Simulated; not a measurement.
**CH7AlOSi: one molecule under many settings**

How do the results and run time of CH7AlOSi respond when the settings are drawn wide?

Computed with an electronic-structure code, Gaussian basis. Level: the settings change from run to run.

## 1. The molecule

An earlier PBE0-D4 in a triple-zeta def2 set relaxation fixed the geometry.

11 atoms, charge 0, spin multiplicity 1.

Atoms are counted from 1 here; the program's logs count them from 0.

Bond lengths: C1–Si2 1.881 Å, C1–H5 1.092 Å, C1–H6 1.092 Å, C1–H7 1.092 Å, Si2–Al3 2.449 Å, Si2–H8 1.496 Å, Si2–H9 1.495 Å, Al3–O4 1.702 Å, Al3–H10 1.593 Å, O4–H11 0.956 Å. Angles: Si2–C1–H5 110.6°, Si2–C1–H6 110.6°, Si2–C1–H7 111.0°, H5–C1–H6 107.7°, H5–C1–H7 108.4°, H6–C1–H7 108.4°, C1–Si2–Al3 113.6°, C1–Si2–H8 109.6°, C1–Si2–H9 109.6°, Al3–Si2–H8 109.0°, Al3–Si2–H9 109.3°, H8–Si2–H9 105.4°, Si2–Al3–O4 115.2°, Si2–Al3–H10 126.6°, O4–Al3–H10 118.2°, Al3–O4–H11 123.1°.

Geometry (Å):

```xyz
11
CH7AlOSi
C    -0.1655    1.6418   -0.7507
Si    0.4418   -0.1213   -0.9992
Al    0.0983   -1.5590    0.9536
O    -0.7195   -0.8289    2.2558
H     0.3601    2.1160    0.0807
H    -1.2321    1.6514   -0.5173
H    -0.0028    2.2419   -1.6486
H    -0.2493   -0.7273   -2.1789
H     1.8943   -0.1073   -1.3540
H     0.5566   -3.0764    1.1079
H    -0.9166   -1.2878    3.0714
```

## 2. PBEsol/6-31++G**

Options: coordinates scaled by 1.12, density fitting with cc-pVTZ-jkfit, D4 dispersion.

Input file in.yaml:

```yaml
crystal:
  periodic: [false, false, false]
  atoms:
    - {symbol: C, position_ang: [-0.185335, 1.838848, -0.840800]}
    - {symbol: Si, position_ang: [0.494777, -0.135828, -1.119084]}
    - {symbol: Al, position_ang: [0.110145, -1.746103, 1.068056]}
    - {symbol: O, position_ang: [-0.805831, -0.928374, 2.526538]}
    - {symbol: H, position_ang: [0.403331, 2.369874, 0.090368]}
    - {symbol: H, position_ang: [-1.379929, 1.849604, -0.579412]}
    - {symbol: H, position_ang: [-0.003121, 2.510903, -1.846455]}
    - {symbol: H, position_ang: [-0.279244, -0.814599, -2.440390]}
    - {symbol: H, position_ang: [2.121573, -0.120139, -1.516483]}
    - {symbol: H, position_ang: [0.623412, -3.445615, 1.240808]}
    - {symbol: H, position_ang: [-1.026643, -1.442299, 3.439926]}
basis:
  gaussian: {orbitals: "6-31++G**", fitting: {mean_field: cc-pVTZ-jkfit}}
hamiltonian: {xc: {name: PBEsol}, dispersion: d4}
```

Launch:

```console
$ dft run in.yaml --threads 2 --pin off --events-out ev --progress --plain --max-ram 4352MiB
```

What it wrote:

```text
Functional definition: PBEsol
  name "PBEsol"
  cite "Perdew et al., Phys. Rev. Lett. 100, 136406 (2008) doi:10.1103/PhysRevLett.100.136406"
  cite "Perdew, Burke & Ernzerhof, Phys. Rev. Lett. 77, 3865 (1996) doi:10.1103/PhysRevLett.77.3865"
  parent pbesol
  exchange = pbesol_x
  correlation = pbesol_c
610 factors; integrals over basis functions are off by at most 1.5e-1 eV
mean field evaluation 1: about -17604.0452 eV, gradient 8.3e1 eV
mean field evaluation 2: about -17465.7677 eV, gradient 2.0e2 eV
mean field evaluation 4: about -17618.3040 eV, gradient 2.2e1 eV
mean field evaluation 8: about -17619.5993 eV, gradient 3.0e-1 eV
mean field evaluation 16: about -17619.5990 eV, gradient 1.9e-5 eV
mean field -17619.59901942 eV, -647.5083209707 hartree, gradient 1.9e-5 eV, S^2 0.000000; 0 other end points of the search recorded, 0 dependent functions left out
reference -17619.59912126 eV, -647.5083247130 hartree; 24, 24 occupied and 102, 102 virtual orbitals, 610 factors
Total energy: -17619.67513269 eV, -647.5111180815 hartree
```

Wall time 1.1 s (2 threads of Intel Xeon Platinum 8488C, shared host).

## 3. wB97X/6-31++G**

Options: a point charge of -1.00 e beside it, the search for lower states set to full.

Input file in.yaml:

```yaml
crystal:
  periodic: [false, false, false]
  atoms:
    - {symbol: C, position_ang: [-0.165478, 1.641829, -0.750714]}
    - {symbol: Si, position_ang: [0.441766, -0.121275, -0.999182]}
    - {symbol: Al, position_ang: [0.098344, -1.559020, 0.953622]}
    - {symbol: O, position_ang: [-0.719492, -0.828905, 2.255838]}
    - {symbol: H, position_ang: [0.360117, 2.115959, 0.080686]}
    - {symbol: H, position_ang: [-1.232079, 1.651432, -0.517332]}
    - {symbol: H, position_ang: [-0.002787, 2.241877, -1.648621]}
    - {symbol: H, position_ang: [-0.249325, -0.727320, -2.178920]}
    - {symbol: H, position_ang: [1.894262, -0.107267, -1.354002]}
    - {symbol: H, position_ang: [0.556618, -3.076442, 1.107864]}
    - {symbol: H, position_ang: [-0.916645, -1.287767, 3.071362]}
basis:
  gaussian: {orbitals: "6-31++G**", point_charges: [{charge: -1.00, position_ang: [5.014, 0.011, -0.983]}]}
hamiltonian: {xc: {name: wB97X}}
scf: {lower_state_search: full}
output: {forces: true}
```

Same command.

What it wrote:

```text
Functional definition: wB97X
  name "wB97X"
  cite "Chai & Head-Gordon, J. Chem. Phys. 128, 084106 (2008) doi:10.1063/1.2834918"
  cite "Becke, J. Chem. Phys. 107, 8554 (1997) doi:10.1063/1.475007"
  parameter omega = 0.3/bohr
  parameter cx = 0.157706
  parameter cx1 = 0.726479
  parameter cx2 = 1.04760
  parameter cx3 = -5.70635
  parameter cx4 = 13.2794
  parameter css1 = -4.33879
  parameter css2 = 18.2308
  parameter css3 = -31.7430
  parameter css4 = 17.2901
  parameter cos1 = 2.37031
  parameter cos2 = -11.3995
  parameter cos3 = 6.58405
  parameter cos4 = -3.78132
  # The coefficients of nought are those of the uniform gas.
  exchange = spin_sum(e_x_unif_sr(omega)*poly(b97_u_x, 1 - cx, cx1, cx2, cx3, cx4)) + cx*exact_x_sr(omega)
      + exact_x_lr(omega)
  correlation = spin_sum(e_c_pw_same_spin*poly(b97_u_same, 1, css1, css2, css3, css4))
      + integral(e_c_pw_opposite_spin*poly(b97_u_opposite, 1, cos1, cos2, cos3, cos4))
1104 factors; integrals over basis functions are off by at most 1.6e-3 eV
335 factors; integrals over basis functions are off by at most 2.3e-5 eV
mean field evaluation 1: about -17664.3358 eV, gradient 6.5e1 eV
mean field evaluation 2: about -17664.4200 eV, gradient 6.5e1 eV
mean field evaluation 4: about -17672.5544 eV, gradient 8.0e0 eV
mean field evaluation 8: about -17672.7064 eV, gradient 2.6e-1 eV
mean field evaluation 16: about -17672.7070 eV, gradient 7.0e-5 eV
mean field -17672.70698926 eV, -649.4600028644 hartree, gradient 7.0e-5 eV, S^2 0.000000; 0 other end points of the search recorded, 0 dependent functions left out
the calculation of the forces begins
reference -17672.70691245 eV, -649.4600000416 hartree; 24, 24 occupied and 102, 102 virtual orbitals, 1104 factors
Total energy: -17672.70691245 eV, -649.4600000416 hartree
Atom 0 at    -0.165478     1.641829    -0.750714 Å, force    -0.230924     0.053259     0.058439 eV/Å
Atom 1 at     0.441766    -0.121275    -0.999182 Å, force     0.625243    -0.239060    -0.101743 eV/Å
Atom 2 at     0.098344    -1.559020     0.953622 Å, force     0.604796    -0.031137    -0.906123 eV/Å
Atom 3 at    -0.719492    -0.828905     2.255838 Å, force    -0.449695     0.181885     0.642631 eV/Å
Atom 4 at     0.360117     2.115959     0.080686 Å, force     0.075322     0.023741     0.025131 eV/Å
Atom 5 at    -1.232079     1.651432    -0.517332 Å, force    -0.130176     0.066926     0.025937 eV/Å
Atom 6 at    -0.002787     2.241877    -1.648621 Å, force     0.050664     0.038410    -0.053335 eV/Å
Atom 7 at    -0.249325    -0.727320    -2.178920 Å, force    -0.183013    -0.003010    -0.033545 eV/Å
Atom 8 at     1.894262    -0.107267    -1.354002 Å, force    -0.161987    -0.031587     0.103129 eV/Å
Atom 9 at     0.556618    -3.076442     1.107864 Å, force    -0.100811    -0.068830     0.097882 eV/Å
Atom 10 at    -0.916645    -1.287767     3.071362 Å, force    -0.002315     0.022249     0.108543 eV/Å
Dipole moment:     0.322443    -0.080103     0.079156 e Å
```

It took 6 s on 2 threads of Intel Xeon Platinum 8488C, shared host.

Largest force 1.090 eV/Å, dipole 1.64 D.

## 4. PBE/aug-cc-pVDZ

in.yaml, as its differences from that of step 3:

```diff
@@ -15,5 +15,4 @@
 basis:
-  gaussian: {orbitals: "6-31++G**", point_charges: [{charge: -1.00, position_ang: [5.014, 0.011, -0.983]}]}
-hamiltonian: {xc: {name: wB97X}}
-scf: {lower_state_search: full}
+  gaussian: {orbitals: aug-cc-pVDZ}
+hamiltonian: {xc: {name: PBE}}
 output: {forces: true}
```

Launched as before.

What it wrote, cut to the lines that bear on the results:

```text
Functional definition: PBE
  name "PBE"
  cite "Perdew, Burke & Ernzerhof, Phys. Rev. Lett. 77, 3865 (1996) doi:10.1103/PhysRevLett.77.3865"
  parent pbe
[...]
1514 factors; their error is unknown
[...]
mean field -17662.52842922 eV, -649.0859476820 hartree, gradient 1.9e-5 eV, S^2 0.000000; 0 other end points of the search recorded, 0 dependent functions left out
[...]
reference -17662.52852845 eV, -649.0859513288 hartree; 24, 24 occupied and 139, 139 virtual orbitals, 1514 factors
Total energy: -17662.52852845 eV, -649.0859513288 hartree
Atom 0 at    -0.165478     1.641829    -0.750714 Å, force     0.009132    -0.009927    -0.017374 eV/Å
Atom 1 at     0.441766    -0.121275    -0.999182 Å, force    -0.024727    -0.211140     0.220193 eV/Å
Atom 2 at     0.098344    -1.559020     0.953622 Å, force     0.542209    -0.434172    -0.905197 eV/Å
Atom 3 at    -0.719492    -0.828905     2.255838 Å, force    -0.471317     0.877809     0.390048 eV/Å
Atom 4 at     0.360117     2.115959     0.080686 Å, force     0.211664     0.212992     0.342931 eV/Å
Atom 5 at    -1.232079     1.651432    -0.517332 Å, force    -0.445169     0.021423     0.095653 eV/Å
Atom 6 at    -0.002787     2.241877    -1.648621 Å, force     0.061105     0.261484    -0.364884 eV/Å
Atom 7 at    -0.249325    -0.727320    -2.178920 Å, force    -0.157626    -0.157507    -0.276669 eV/Å
Atom 8 at     1.894262    -0.107267    -1.354002 Å, force     0.345410    -0.011660    -0.081975 eV/Å
Atom 9 at     0.556618    -3.076442     1.107864 Å, force     0.067164    -0.232708     0.028359 eV/Å
Atom 10 at    -0.916645    -1.287767     3.071362 Å, force    -0.137846    -0.316594     0.568915 eV/Å
Dipole moment:    -0.048894    -0.007156     0.142652 e Å
```

Wall time 2.7 s (2 threads of Intel Xeon Platinum 8488C, shared host).

Largest force 1.141 eV/Å, dipole 0.73 D.

## 5. B3LYP/STO-3G

Set apart from the defaults: a point charge of -1.00 e beside it.

in.yaml, as its differences from that of step 4:

```diff
@@ -15,4 +15,3 @@
 basis:
-  gaussian: {orbitals: aug-cc-pVDZ}
-hamiltonian: {xc: {name: PBE}}
-output: {forces: true}
+  gaussian: {orbitals: STO-3G, point_charges: [{charge: -1.00, position_ang: [4.950, 0.040, -0.685]}]}
+hamiltonian: {xc: {name: B3LYP}}
```

The command is unchanged.

What it wrote, cut to the lines that bear on the results:

```text
Functional definition: B3LYP
  name "B3LYP"
  cite "Stephens, Devlin, Chabalowski & Frisch, J. Phys. Chem. 98, 11623 (1994) doi:10.1021/j100096a001"
  cite "Becke, Phys. Rev. A 38, 3098 (1988) doi:10.1103/PhysRevA.38.3098"
  cite "Lee, Yang & Parr, Phys. Rev. B 37, 785 (1988) doi:10.1103/PhysRevB.37.785"
  cite "Vosko, Wilk & Nusair, Can. J. Phys. 58, 1200 (1980) doi:10.1139/p80-159"
[...]
424 factors; integrals over basis functions are off by at most 6.1e-5 eV
[...]
mean field -17461.55706673 eV, -641.7003863340 hartree, gradient 5.9e-5 eV, S^2 0.000000; 0 other end points of the search recorded, 0 dependent functions left out
reference -17461.55728007 eV, -641.7003941738 hartree; 24, 24 occupied and 11, 11 virtual orbitals, 424 factors
Total energy: -17461.55728007 eV, -641.7003941738 hartree
```

Wall time 0.5 s (2 threads of Intel Xeon Platinum 8488C, shared host).

## 6. LC-wPBE/def2-TZVPD

Set apart from the defaults: charge +1, multiplicity 2, restricted open-shell orbitals, coordinates scaled by 0.92, high accuracy.

Input file in.yaml:

```yaml
crystal:
  periodic: [false, false, false]
  atoms:
    - {symbol: C, position_ang: [-0.152239, 1.510482, -0.690657]}
    - {symbol: Si, position_ang: [0.406424, -0.111573, -0.919247]}
    - {symbol: Al, position_ang: [0.090476, -1.434299, 0.877332]}
    - {symbol: O, position_ang: [-0.661932, -0.762593, 2.075371]}
    - {symbol: H, position_ang: [0.331307, 1.946683, 0.074231]}
    - {symbol: H, position_ang: [-1.133513, 1.519317, -0.475946]}
    - {symbol: H, position_ang: [-0.002564, 2.062527, -1.516731]}
    - {symbol: H, position_ang: [-0.229379, -0.669135, -2.004606]}
    - {symbol: H, position_ang: [1.742721, -0.098686, -1.245682]}
    - {symbol: H, position_ang: [0.512089, -2.830326, 1.019235]}
    - {symbol: H, position_ang: [-0.843314, -1.184746, 2.825653]}
basis:
  gaussian: {orbitals: def2-TZVPD}
total_charge: 1
magnetization: {spin_polarized: false, initial_magnetization: 1}
hamiltonian: {xc: {name: LC-wPBE}}
accuracy: high
output: {forces: true}
```

The command is unchanged.

What it wrote, cut to the lines that bear on the results:

```text
Functional definition: LC-wPBE
  name "LC-wPBE"
  cite "Vydrov & Scuseria, J. Chem. Phys. 125, 234109 (2006) doi:10.1063/1.2409292"
  cite "Heyd & Scuseria, J. Chem. Phys. 120, 7274 (2004) doi:10.1063/1.1668634"
  cite "Ernzerhof & Perdew, J. Chem. Phys. 109, 3313 (1998) doi:10.1063/1.476928"
  cite "Perdew, Burke & Ernzerhof, Phys. Rev. Lett. 77, 3865 (1996) doi:10.1103/PhysRevLett.77.3865"
  parent pbe
[...]
3755 factors; integrals over basis functions are off by at most 4.8e-9 eV
987 factors; integrals over basis functions are off by at most 2.1e-9 eV
[...]
mean field -17658.20333008 eV, -648.9270032205 hartree, gradient 2.8e-8 eV, S^2 0.750000; 1 other end points of the search recorded, 0 dependent functions left out
[...]
reference -17658.20333008 eV, -648.9270032205 hartree; 24, 23 occupied and 202, 203 virtual orbitals, 3755 factors
[...]
Atom 1 at     0.406424    -0.111573    -0.919247 Å, force     0.631708     1.982980    -3.053852 eV/Å
Atom 2 at     0.090476    -1.434299     0.877332 Å, force     0.605620    -2.321204     0.445607 eV/Å
Atom 3 at    -0.661932    -0.762593     2.075371 Å, force    -0.467700     4.188161    -2.231271 eV/Å
Atom 4 at     0.331307     1.946683     0.074231 Å, force     1.759605     1.885466     2.828375 eV/Å
Atom 5 at    -1.133513     1.519317    -0.475946 Å, force    -3.743938     0.283813     0.760925 eV/Å
Atom 6 at    -0.002564     2.062527    -1.516731 Å, force     0.753605     1.798674    -3.402286 eV/Å
Atom 7 at    -0.229379    -0.669135    -2.004606 Å, force    -1.497017    -1.822473    -1.479968 eV/Å
Atom 8 at     1.742721    -0.098686    -1.245682 Å, force     2.710174    -0.593180     0.127966 eV/Å
Atom 9 at     0.512089    -2.830326     1.019235 Å, force     0.840355    -1.780304    -0.517247 eV/Å
Atom 10 at    -0.843314    -1.184746     2.825653 Å, force    -1.493057    -2.224972     5.185287 eV/Å
Dipole moment:     0.137666    -0.254763    -0.110017 e Å
```

Wall time 31 s (2 threads of Intel Xeon Platinum 8488C, shared host); peak memory 1.8 GiB.

Largest force 5.837 eV/Å.

[end of part 1 of 2]
